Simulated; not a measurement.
**Ge7I: one candidate of a structure search**

The task: take a trial cell of Ge7I to zero force and stress.

Method: DFT PBE, scalar-relativistic, plane waves, PAW.

2 further runs of the same task are left out: 1 that didn't finish, 1 set aside as unsound or not needed.

## Step 1: The system as given

The structure is cubic, space group Fm-3m (No. 225). The conventional cell has a = 9.027 Å, b = 9.027 Å, c = 9.027 Å, α = 90.00°, β = 90.00°, γ = 90.00°. Around Ge (site symmetry m-3m) lie 12 Ge at 3.19 Å. Ge (site symmetry mmm) is surrounded by 10 Ge at 3.19 Å and 2 I at 3.19 Å. Around I (site symmetry m-3m) lie 12 Ge at 3.19 Å.

As a file:

```cif
data_structure
_symmetry_space_group_name_H-M 'Fm-3m'
_symmetry_Int_Tables_number 225
_cell_length_a 9.0267
_cell_length_b 9.0267
_cell_length_c 9.0267
_cell_angle_alpha 90.000
_cell_angle_beta 90.000
_cell_angle_gamma 90.000
_cell_volume 735.50
loop_
_atom_site_label
_atom_site_type_symbol
_atom_site_symmetry_multiplicity
_atom_site_Wyckoff_symbol
_atom_site_fract_x
_atom_site_fract_y
_atom_site_fract_z
_atom_site_occupancy
Ge1 Ge 4 b 0.50000 0.00000 0.00000 1
Ge2 Ge 24 d 0.25000 0.25000 0.00000 1
I1 I 4 a 0.00000 0.00000 0.00000 1
```

A structure generator made this guess: species swapped into a database cell of LiPd7 (Fm-3m, No. 225), with I on the Li sites and Ge on the Pd sites. Its size is a rough estimate.

## Step 2: Probe: one point on a coarse mesh

Contents of input.yaml:

```yaml
crystal:
  lattice:
    - [0.0, 4.51333722, 4.51333722]
    - [4.51333722, 0.0, 4.51333722]
    - [4.51333722, 4.51333722, 0.0]
  atoms:
    - { symbol: Ge, position: [0.5, 0.5, 0.5] }
    - { symbol: Ge, position: [0.0, 0.0, 0.5] }
    - { symbol: Ge, position: [0.5, 0.0, 0.5] }
    - { symbol: Ge, position: [0.0, 0.5, 0.5] }
    - { symbol: Ge, position: [0.5, 0.5, 0.0] }
    - { symbol: Ge, position: [0.0, 0.5, 0.0] }
    - { symbol: Ge, position: [0.5, 0.0, 0.0] }
    - { symbol: I, position: [0.0, 0.0, 0.0] }
basis:
  ecutwfc: 420
kpoints:
  mp_grid: { grid: [4, 4, 4] }
hamiltonian:
  xc: pbe
scf:
  occupations: { method: gaussian, width: 0.1 }
  lower_state_search: "off"
output:
  forces: true
  stress: true
  eigenvalues: true
```

Launch:

```sh
$ dft run input.yaml --threads 1 --pin off --max-ram 2048MiB --backend cpu --events-out ev --progress --plain --runs-dir out
```

The log of the run (excerpt; [...] marks lines left out):

```text
Warning: RAYON_NUM_THREADS=1 ignored (pool sized by the plan → 1); use --threads N
[...]
Pseudopotentials: kind: paw
Pseudopotential: Ge, paw, valence charge 14, recommended cutoff 420 eV (normal), Ge.paw
Pseudopotential: I, paw, valence charge 17, recommended cutoff 420 eV (normal), I.paw
Functional definition: PBE
[...]
Crystal: 8 atoms, lattice volume = 183.875 Å³
Basis set: ecut = 420 eV, 3647 PW (Γ), exchange–correlation on 90×90×90 points (8 copies of the dense FFT grid, shifted against one another)
Bands: 69, of which v1, the nominal top of the filled ones, is band 58 counted from 1 (57 counted from 0)
Symmetry: 48 space group operations
Space group: Fm-3m (ITA 225), of the structure as read, at distance tolerance 5.7e-5 Å
[...]
Entropy (-TS):   -0.017812 eV (-2.226 meV/atom)
Fermi energy:    9.448829 eV
[...]
--- Forces (eV/Å), atoms counted from 1 ---
  atom   1  Ge     0.00000000     0.00000000     0.00000000
  atom   2  Ge     0.00000000     0.00000000     0.00000000
  atom   3  Ge     0.00000000    -0.00000000    -0.00000000
  atom   4  Ge     0.00000000    -0.00000000    -0.00000000
  atom   5  Ge     0.00000000    -0.00000000    -0.00000000
  atom   6  Ge     0.00000000    -0.00000000     0.00000000
  atom   7  Ge     0.00000000     0.00000000     0.00000000
  atom   8  I     -0.00000000     0.00000000    -0.00000000
[...]
--- Stress (GPa, compression-positive) ---
       -2.447794      -0.000000       0.000000
       -0.000000      -2.447794       0.000000
        0.000000      -0.000000      -2.447794
  P = ⅓ Tr σ = -2.4478 GPa (-24.478 kbar)
--- Band table (eV; the first three rows and the last of 8) ---
[...]
```

Wall time 7.9 s (1 thread of Arm Neoverse V1, shared host); peak memory 0.45 GiB.

From the probe: pressure -2.4 GPa, largest force 0.00 eV/Å, gap on this mesh none (metal). The coarse relaxation is skipped.

[end of part 1 of 3]
